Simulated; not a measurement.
# NbB2 (P6/mmm): exact exchange against the cheap answer, part 3 of 4

How far do hybrid functionals move NbB2 (P6/mmm) from its cheap description, and at what price?

DFT at several levels, plane waves, PAW.

## (4) r²SCAN0 form (fraction 0.15)

Contents of input.yaml:

```yaml
crystal:
  lattice:
    - [3.0742534971, 0.0, 0.0]
    - [-1.5371267486, 2.6623816262, 0.0]
    - [0.0, 0.0, 3.346493432]
  atoms:
    - { symbol: Nb, position: [0.0, 0.0, 0.0] }
    - { symbol: B, position: [0.3333333333, 0.6666666667, 0.5] }
    - { symbol: B, position: [0.6666666667, 0.3333333333, 0.5] }
basis:
  ecutwfc: 500
  ecutrho_ratio: 4
kpoints:
  mp_grid: { grid: [6, 6, 6] }
hamiltonian:
  xc: { exchange: r2scan, correlation: r2scan, exx: { coeff: 0.15 } }
scf:
  occupations: { method: gaussian, width: 0.05 }
  n_extra_bands: 10
output:
  forces: true
  stress: true
  eigenvalues: true
  populations: true
  dos: { projected: true, de: 0.02 }
  write_density: true
  write_potential: true
  elf: true
  volumetric_format: npy
```

Run with:

```sh
$ dft run input.yaml --threads 4 --pin off --max-ram 8192MiB --backend cpu --events-out ev --progress --plain --runs-dir out
```

The log of the run:

```text
Warning: output.stress: scf.convergence.dr2_threshold = 1e-7 eV (the SCF's general default) is looser than the 3e-10 eV advised for a printed stress (1e-10 eV for each atom of the cell: 3). What an SCF threshold leaves in a stress goes as its square root, and in the free energy as the threshold itself, and one threshold admits the most on a small cell: of the crystals measured, under no hybrid functional and no lock of the moments, on runs that ended without the residual-converged pass, on stresses that held no estimate of that error, the worst erred by over 100 MPa in a component at 1e-7 eV an atom and by under 5 at 1e-10. Set scf.convergence.dr2_threshold to 3e-10 eV or tighter. The threshold is an SCF's pass mark: one that does not reach it within its budget of iterations ends unconverged, or closes short of it on a stop that the run arms, and scf.convergence.dr2_threshold's page says what that costs each kind of run
Warning: output.stress: scf.exx.energy_threshold = 1e-6 eV is looser than the 3e-8 eV advised for a stress under a hybrid functional (1e-8 eV for each atom of the cell: 3). Every SCF of the exchange loop can meet its threshold on dr2 while the loop round them stops early: no threshold on dr2 bounds what that leaves in the stress. Set scf.exx.energy_threshold to 3e-8 eV or tighter. The threshold is the loop's pass mark: a loop that does not reach it within its budget of cycles ends unconverged, and scf.exx.energy_threshold's page has the law
Warning: RAYON_NUM_THREADS=4 ignored (pool sized by the plan → 4); use --threads N
scf.n_extra_bands = 10 over 10 filled bands (N_el = 19.0): the run solves 20 bands
Engine: dft, x86_64-unknown-linux-gnu
Pseudopotentials: kind: paw
Pseudopotential: Nb, paw, valence charge 13, recommended cutoff 500 eV (meta_gga), Nb.paw
Pseudopotential: B, paw, valence charge 3, recommended cutoff 500 eV (meta_gga), B.paw
Functional definition: unnamed
  parameter a_1 = 0.15
  exchange = (1 - a_1)*r2scan_x + a_1*exact_x
  correlation = r2scan_c
Crystal: 3 atoms, lattice volume = 27.390 Å³
Basis set: ecut = 500 eV, 721 PW (Γ), exchange–correlation on 96×96×100 points (64 copies of the dense FFT grid, shifted against one another)
Bands: 20, of which v1, the nominal top of the filled ones, is band 10 counted from 1 (9 counted from 0)
Symmetry: 24 space group operations
Space group: P6/mmm (ITA 191), of the structure as read, at distance tolerance 3.0e-5 Å
k-points: 28 of 216
Non-local potential: Nb, projectors of the file, l = 0: 3, l = 1: 2, l = 2: 2, l = 3: 1
Non-local potential: B, projectors of the file, l = 0: 2, l = 1: 2, l = 2: 1
PAW form: soft (Blöchl's): semilocal exchange-correlation on the pseudo side does not see the compensation charge
PAW frozen core: Nb, regenerated for the run's functional, and the local potential with it (the file was generated under x = pbe(κ = 0.804, μ = 0.2195149727645171), c = pbe(β = 0.06672455060314922))
PAW frozen core: B, regenerated for the run's functional, and the local potential with it (the file was generated under x = pbe(κ = 0.804, μ = 0.2195149727645171), c = pbe(β = 0.06672455060314922))
PAW one-centre angular grid: Nb, 590 points (default); XC on 160 Gauss nodes
PAW one-centre angular grid: B, 302 points (default); XC on 160 Gauss nodes
Initial density: superposition of atomic densities (neutral atoms: chi_scale 0, normalization atom), corrected by the library's trained network
Initial wavefunctions: pseudopotential atomic-orbital guess
Functional: x = r2scan, c = r2scan; τ floored in thin density (d = 2e-4 eV/Å³), warm-up for x = 0.85 r2scan + 0.15 exact, c = r2scan; τ floored in thin density (d = 2e-4 eV/Å³)
SCF iter   1: F=—  HF=-4878.936115 eV  |F-HF|=—  |Δ(HF+E_count)|=         —  Δρ=7.96e-3  dr2=7.66e-3  dr2_τ=2.80e-1  ethr=1.77e-3  ⟨swp⟩=8.1  Hψ=2511  notcnv=0
preconditioner: auto → none  [insulator: Δε(μ)=0.117 eV  Ē_g=15.131 eV  σ=0.050 eV  W_gap=0.53  n_scr=8 (ndim 8)  ℏωp=23.5 eV  f_vac=0.000  D(μ)=1.85/eV (n_scr^D=20)]
SCF iter   2: F=—  HF=-4878.976533 eV  |F-HF|=—  |Δ(HF+E_count)|=   4.04e-2  Δρ=4.39e-3  dr2=2.52e-3  dr2_τ=2.89e-4  ethr=4.03e-5  ⟨swp⟩=3.9  Hψ=1449  notcnv=0  defer=6
SCF iter   3: F=—  HF=-4878.976747 eV  |F-HF|=—  |Δ(HF+E_count)|=   2.14e-4  Δρ=1.98e-3  dr2=1.13e-3  dr2_τ=8.54e-5  ethr=1.33e-5  ⟨swp⟩=2.6  Hψ=923  notcnv=0  defer=1
iter 4 solved again at ethr=1.05e-7 eV; its pass at ethr=5.96e-6 eV (dr2=1.99e-5 eV) is discarded
SCF iter   4: F=—  HF=-4878.976627 eV  |F-HF|=—  |Δ(HF+E_count)|=   1.20e-4  Δρ=3.49e-4  dr2=2.11e-5  dr2_τ=2.52e-6  ethr=1.05e-7  ⟨swp⟩=3.0  Hψ=1759  notcnv=0
SCF iter   5: F=—  HF=-4878.976626 eV  |F-HF|=—  |Δ(HF+E_count)|=   1.59e-6  Δρ=1.52e-4  dr2=1.98e-6  dr2_τ=2.29e-7  ethr=1.05e-7  ⟨swp⟩=2.8  Hψ=870  notcnv=0
SCF iter   6: F=—  HF=-4878.976628 eV  |F-HF|=—  |Δ(HF+E_count)|=   2.19e-6  Δρ=1.53e-5  dr2=2.37e-8  dr2_τ=7.84e-9  ethr=1.04e-8  ⟨swp⟩=3.0  Hψ=957  notcnv=0
SCF iter   7: F=-4878.976628 eV  HF=-4878.976628 eV  |F-HF|=4.32e-10  |Δ(HF+E_count)|=   4.53e-8  Δρ=2.55e-6  dr2=7.28e-10  dr2_τ=9.67e-11  ethr=1.25e-10  ⟨swp⟩=3.0  Hψ=1074  notcnv=0
SCF 1 converged in 7 iterations: F = -4878.976628 eV  dr2 = 7.28e-10
Initial density: handed on by an earlier stage of this run
Initial wavefunctions: those handed on with the density
Functional: x = 0.85 r2scan + 0.15 exact, c = r2scan; τ floored in thin density (d = 2e-4 eV/Å³)
Frozen-core exchange: fock
iter 1 solved again at ethr=4.84e-5 eV; its pass at ethr=1.00e-1 eV (dr2=9.19e-3 eV) is discarded
SCF iter   1: F=—  HF=-4878.407661 eV  |F-HF|=—  |Δ(HF+E_count)|=         —  Δρ=5.16e-3  dr2=9.57e-3  dr2_τ=7.32e-4  ethr=4.84e-5  ⟨swp⟩=3.6  Hψ=2271  notcnv=0
preconditioner: auto → none  [insulator: Δε(μ)=0.176 eV  Ē_g=16.452 eV  σ=0.050 eV  W_gap=0.58  n_scr=8 (ndim 8)  ℏωp=23.5 eV  f_vac=0.000  D(μ)=1.23/eV (n_scr^D=8)]
[... 2 lines left out ...]
SCF iter   4: F=—  HF=-4878.404457 eV  |F-HF|=—  |Δ(HF+E_count)|=   1.11e-5  Δρ=2.34e-4  dr2=8.33e-5  dr2_τ=1.03e-6  ethr=7.95e-7  ⟨swp⟩=2.1  Hψ=829  notcnv=0
SCF iter   5: F=—  HF=-4878.404458 eV  |F-HF|=—  |Δ(HF+E_count)|=   1.52e-6  Δρ=3.36e-5  dr2=7.58e-5  dr2_τ=4.80e-8  ethr=4.04e-8  ⟨swp⟩=2.9  Hψ=1116  notcnv=0
SCF iter   6: F=—  HF=-4878.405772 eV  |F-HF|=—  |Δ(HF+E_count)|=   1.31e-3  Δρ=3.27e-4  dr2=3.28e-5  dr2_τ=1.37e-6  ethr=5.71e-10  ⟨swp⟩=4.9  Hψ=1941  notcnv=0
SCF iter   7: F=-4878.405763 eV  HF=-4878.405763 eV  |F-HF|=7.46e-9  |Δ(HF+E_count)|=   8.68e-6  Δρ=2.29e-5  dr2=9.12e-7  dr2_τ=1.80e-8  ethr=5.71e-10  ⟨swp⟩=4.0  Hψ=1601  notcnv=0
SCF 2 stopped early in 7 iterations: F = -4878.405763 eV  dr2 = 9.12e-7
hybrid outer 1: dexx = +1.382e-3 eV, tail = 2.53e-6 eV
Frozen-core exchange: fock
SCF iter   1: F=—  HF=-4878.405575 eV  |F-HF|=—  |Δ(HF+E_count)|=         —  Δρ=2.52e-5  dr2=4.73e-6  dr2_τ=3.35e-8  ethr=6.66e-8  ⟨swp⟩=3.5  Hψ=1176  notcnv=0
preconditioner: auto → none  [insulator: Δε(μ)=0.232 eV  Ē_g=16.435 eV  σ=0.050 eV  W_gap=0.58  n_scr=8 (ndim 8)  ℏωp=23.5 eV  f_vac=0.000  D(μ)=1.23/eV (n_scr^D=8)]
SCF iter   2: F=—  HF=-4878.405575 eV  |F-HF|=—  |Δ(HF+E_count)|=   1.20e-8  Δρ=9.61e-6  dr2=4.64e-6  dr2_τ=5.18e-9  ethr=4.85e-10  ⟨swp⟩=3.0  Hψ=1017  notcnv=0
SCF iter   3: F=—  HF=-4878.405771 eV  |F-HF|=—  |Δ(HF+E_count)|=   1.96e-4  Δρ=2.90e-5  dr2=2.34e-7  dr2_τ=1.47e-8  ethr=3.87e-11  ⟨swp⟩=4.2  Hψ=1372  notcnv=0  defer=1
SCF iter   4: F=—  HF=-4878.405771 eV  |F-HF|=—  |Δ(HF+E_count)|=   4.43e-8  Δρ=5.58e-6  dr2=2.15e-8  dr2_τ=3.56e-9  ethr=3.87e-11  ⟨swp⟩=3.2  Hψ=1107  notcnv=0
SCF iter   5: F=—  HF=-4878.405771 eV  |F-HF|=—  |Δ(HF+E_count)|=  1.14e-10  Δρ=7.33e-7  dr2=1.92e-8  dr2_τ=2.59e-11  ethr=1.33e-11  ⟨swp⟩=2.5  Hψ=880  notcnv=0
SCF iter   6: F=-4878.405771 eV  HF=-4878.405771 eV  |F-HF|=6.95e-10  |Δ(HF+E_count)|=   1.95e-7  Δρ=4.20e-6  dr2=2.61e-9  dr2_τ=1.96e-10  ethr=1.00e-12  ⟨swp⟩=4.0  Hψ=1293  notcnv=0
SCF 3 converged in 6 iterations: F = -4878.405771 eV  dr2 = 2.61e-9
  Residual-converged pass: ⟨swp⟩=1.7  Hψ=602  notcnv=0  max |occ|·‖R‖ = 2.4e-6 eV (tolerance 2.4e-6 eV)  dr2=2.61e-9  dr2_τ=1.96e-10  dr2_onsite=1.69e-10  max |Δocc| = 1.4e-23
hybrid outer 2: dexx = +1.228e-7 eV, tail = 6.16e-9 eV, Δε = 1.55e-3 eV (about 8.65e-5 eV left of the loop's levels)
hybrid SCF converged: 2 outer / 13 inner (+7 warm-up), last move |dexx| = 1.23e-7 eV, tail = 6.16e-9 eV
Stability not checked: this state was not tested for a lower state beside it, because the functional holds exact exchange (a hybrid, or Hartree-Fock), whose exchange loop this test does not read (fock_operator; see scf.lower_state_search)
Free energy (F): -4878.405771 eV
Frozen-core exchange: fock
Harris-Foulkes:  -4878.405771 eV  (|F-HF|=6.95e-10)
Internal energy: -4878.404238 eV  (E = F + TS)
E sigma→0 (E₀):  -4878.405005 eV
Entropy (-TS):   -0.001533 eV (-0.511 meV/atom)
Fermi energy:    18.800093 eV
--- Per-component energies (eV) ---
  E_band       = -50.092340
  E_kinetic    = 496.843250
  E_local      = -695.702387  (includes V_loc(G=0)·N_el)
  E_nonlocal   = 138.649092
  E_hartree    = 223.760450
  E_xc         = -204.004013
  E_vxc        = -277.300951  (∫ρ·V_xc dr)
  E_exx        = -33.099509  (= α·E_x^exact, valence–valence)
  E_paw        = -3247.492918  (= ΣΔE_a)
  E_vpaw       = -108.809139  (= ΣTr[D̂ρ^β])
  E_aug_tail   = 0.000001  (compensation charges beyond the density's cutoff)
  E_vtau       = 14.905021  (kinetic-family band-sum trace: ∫τ·v_τ [+ j·A + Jᵃ·Aᵃ] dr)
  E_ewald      = -1556.919514
  E_core_change = -0.438690  (= ΣΔE_core)
  E_smearing   = -0.001533  (= −TS)
  E_closure    = 0.000000  (closes the sum)
  Σ components = -4878.405771   (vs F -4878.405771, Δ=0.00e0)
--- Forces (eV/Å), atoms counted from 1 ---
  atom   1  Nb     0.00000000    -0.00000000     0.00000000
  atom   2  B      0.00000000     0.00000000    -0.00000000
  atom   3  B     -0.00000000    -0.00000000     0.00000000
  max |Σ_I F_I| component: 1.85e-17 eV/Å
--- Stress (GPa, compression-positive) ---
        1.377761       0.000000      -0.000000
        0.000000       1.377761      -0.000000
       -0.000000      -0.000000       0.086093
  P = ⅓ Tr σ = 0.9472 GPa (9.472 kbar)
--- Band table (eV; the first three rows and the last of 28) ---
  k-point 0: bands = ["-41.1545", "-15.9252", "-15.3958", "-15.3958", "2.2534", "13.6592", "13.7431", "13.7431", "14.6708", "20.6313", "20.6313", "22.5617", "22.5617", "23.8615", "23.8615", "23.9883", "27.8753", "28.9032", "35.5107", "35.5107"]
  k-point 1: bands = ["-41.1487", "-16.0269", "-15.3891", "-15.3891", "2.7252", "11.9805", "14.0906", "14.0906", "16.1750", "19.2008", "19.2008", "21.5342", "21.5342", "23.9781", "25.9330", "25.9330", "27.7482", "30.0947", "36.7906", "36.9614"]
  k-point 2: bands = ["-41.1367", "-16.2216", "-15.3739", "-15.3739", "3.8949", "9.8690", "15.1098", "15.1098", "17.4675", "17.4675", "18.1196", "19.3502", "19.3502", "23.9502", "27.5114", "29.2395", "29.2395", "32.1169", "33.4722", "40.1399"]
  k-point 27: bands = ["-41.0022", "-16.0619", "-15.9834", "-15.9834", "6.9505", "6.9505", "11.4028", "13.5703", "13.5703", "21.6291", "24.2360", "24.2360", "24.7469", "24.7469", "25.4282", "29.2908", "29.2908", "30.8862", "36.2869", "36.2869"]
--- Löwdin populations: 3 sites ---
  site symbol       q [e]
     0     Nb     12.3518
     1      B      3.3018
     2      B      3.3018
  spilling = 0.002351 (of n_electrons = 19.000000)
```

Wall time 24 s (4 threads of AMD EPYC 7R43 (Zen 3), shared host); peak memory 1.3 GiB.

Result: volume 9.130 Å³/atom, pressure 0.95 GPa, a metal on this mesh.

States per cell in windows of 1 eV (zero at the Fermi level), total and by projection:

| from | to | total | Nb 4d | B 2p |
| --- | --- | --- | --- | --- |
| -7 | -6 | 1.17 | 0.37 | 0.70 |
| -6 | -5 | 1.73 | 0.64 | 1.00 |
| -5 | -4 | 1.42 | 0.71 | 0.65 |
| -4 | -3 | 0.67 | 0.47 | 0.18 |
| -3 | -2 | 0.18 | 0.14 | 0.04 |
| -2 | -1 | 0.19 | 0.14 | 0.05 |
| -1 | 0 | 0.63 | 0.49 | 0.12 |
| 0 | 1 | 0.93 | 0.67 | 0.21 |
| 1 | 2 | 1.30 | 0.95 | 0.27 |
| 2 | 3 | 1.22 | 0.91 | 0.24 |
| 3 | 4 | 1.81 | 1.29 | 0.36 |
| 4 | 5 | 0.97 | 0.53 | 0.25 |
| 5 | 6 | 0.83 | 0.36 | 0.29 |

Below -7 eV the file holds 2.1 more states, down to its end at -10 eV.

The projection uses the shells of the potentials' files: it has no valence p orbitals on Nb, so such weight is missing from the shares.

Density in a lattice plane of the grid's cell (edges 3.07 and 3.07 Å, at 0.500 of the third edge), which holds B.

Values in e/Å³, 12 rows by 12 columns:
```
0.21 0.25 0.33 0.46 0.64 0.77 0.78 0.64 0.47 0.33 0.25 0.22
0.27 0.33 0.45 0.61 0.72 0.75 0.74 0.61 0.45 0.33 0.27 0.25
0.37 0.46 0.61 0.68 0.54 0.54 0.68 0.61 0.46 0.37 0.33 0.33
0.53 0.64 0.72 0.54 0.34 0.54 0.74 0.64 0.53 0.46 0.45 0.47
0.69 0.77 0.75 0.54 0.54 0.74 0.78 0.70 0.64 0.61 0.61 0.64
0.77 0.78 0.74 0.68 0.74 0.78 0.77 0.78 0.74 0.68 0.74 0.78
0.69 0.64 0.61 0.61 0.64 0.70 0.78 0.74 0.54 0.54 0.75 0.77
0.53 0.47 0.45 0.46 0.53 0.64 0.74 0.54 0.34 0.54 0.72 0.64
0.37 0.33 0.33 0.37 0.46 0.61 0.68 0.54 0.54 0.68 0.61 0.46
0.27 0.25 0.27 0.33 0.45 0.61 0.74 0.75 0.72 0.61 0.45 0.33
0.21 0.22 0.25 0.33 0.47 0.64 0.78 0.77 0.64 0.46 0.33 0.25
0.20 0.21 0.27 0.37 0.53 0.69 0.77 0.69 0.53 0.37 0.27 0.21
```
Columns run along the first of these edges and rows up along the second, over one cell in 12 and 12 even steps from the bottom left corner. Atoms in the plane (fractional): B at (0.33, 0.67), B at (0.67, 0.33).

ELF in the same plane.

Values, 12 rows by 12 columns:
```
0.21 0.29 0.42 0.58 0.69 0.74 0.75 0.70 0.59 0.43 0.29 0.21
0.32 0.42 0.52 0.53 0.44 0.40 0.46 0.55 0.53 0.43 0.32 0.29
0.50 0.58 0.53 0.25 0.05 0.05 0.25 0.53 0.58 0.50 0.43 0.43
0.69 0.69 0.44 0.05 0.00 0.09 0.46 0.69 0.68 0.58 0.53 0.59
0.80 0.74 0.40 0.05 0.09 0.41 0.75 0.79 0.69 0.53 0.55 0.70
0.84 0.75 0.46 0.25 0.46 0.75 0.84 0.75 0.46 0.25 0.46 0.75
0.80 0.70 0.55 0.53 0.69 0.79 0.75 0.41 0.09 0.05 0.40 0.74
0.69 0.59 0.53 0.58 0.68 0.69 0.46 0.09 0.00 0.05 0.44 0.69
0.50 0.43 0.43 0.50 0.58 0.53 0.25 0.05 0.05 0.25 0.53 0.58
0.32 0.29 0.32 0.43 0.53 0.55 0.46 0.40 0.44 0.53 0.52 0.42
0.21 0.21 0.29 0.43 0.59 0.70 0.75 0.74 0.69 0.58 0.42 0.29
0.17 0.21 0.32 0.50 0.69 0.80 0.84 0.80 0.69 0.50 0.32 0.21
```
Columns run along the first of these edges and rows up along the second, over one cell in 12 and 12 even steps from the bottom left corner. Atoms in the plane (fractional): B at (0.33, 0.67), B at (0.67, 0.33).

Both are smooth fields of the valence electrons: close to the nuclei they are not physical.

Outside the cores ELF peaks at 0.84 on the B–B line, 0.9 Å from B; 0.63 beside B, off the lines to its neighbours, 0.9 Å from B.

ELF in the plane through atom 1 (Nb) and two of its nearest B neighbours, 7.2 Å on a side, that atom in the middle and its first bond to the right.

Ten even steps from '0' (0.01) to '9' (0.76):
```
2233222346678987324664237
6522566422589998632332258
8526999962477436864322357
7427943982474003897644443
8426988962487326998765422
8522477522567778987776423
7664322233322335677898522
7888777632367632478999742
9994258733998983268634775
8960016625960695266100698
5774368623898993378524999
2479998742367632367778887
2258987765332233322234667
3246777898777652257742258
2245678996237842698896248
3444467983004742893497247
7532234686347742699996258
8522332368999852246652256
7324664237898766432223322
```
Atoms in the plane (Å from the middle): B (2.4, 0.0), Nb (1.9, -2.4), B (-0.5, -2.4), B (0.5, 2.4), Nb (0.0, 0.0), B (-2.4, 0.0), Nb (-1.9, 2.4).

[end of part 3 of 4]
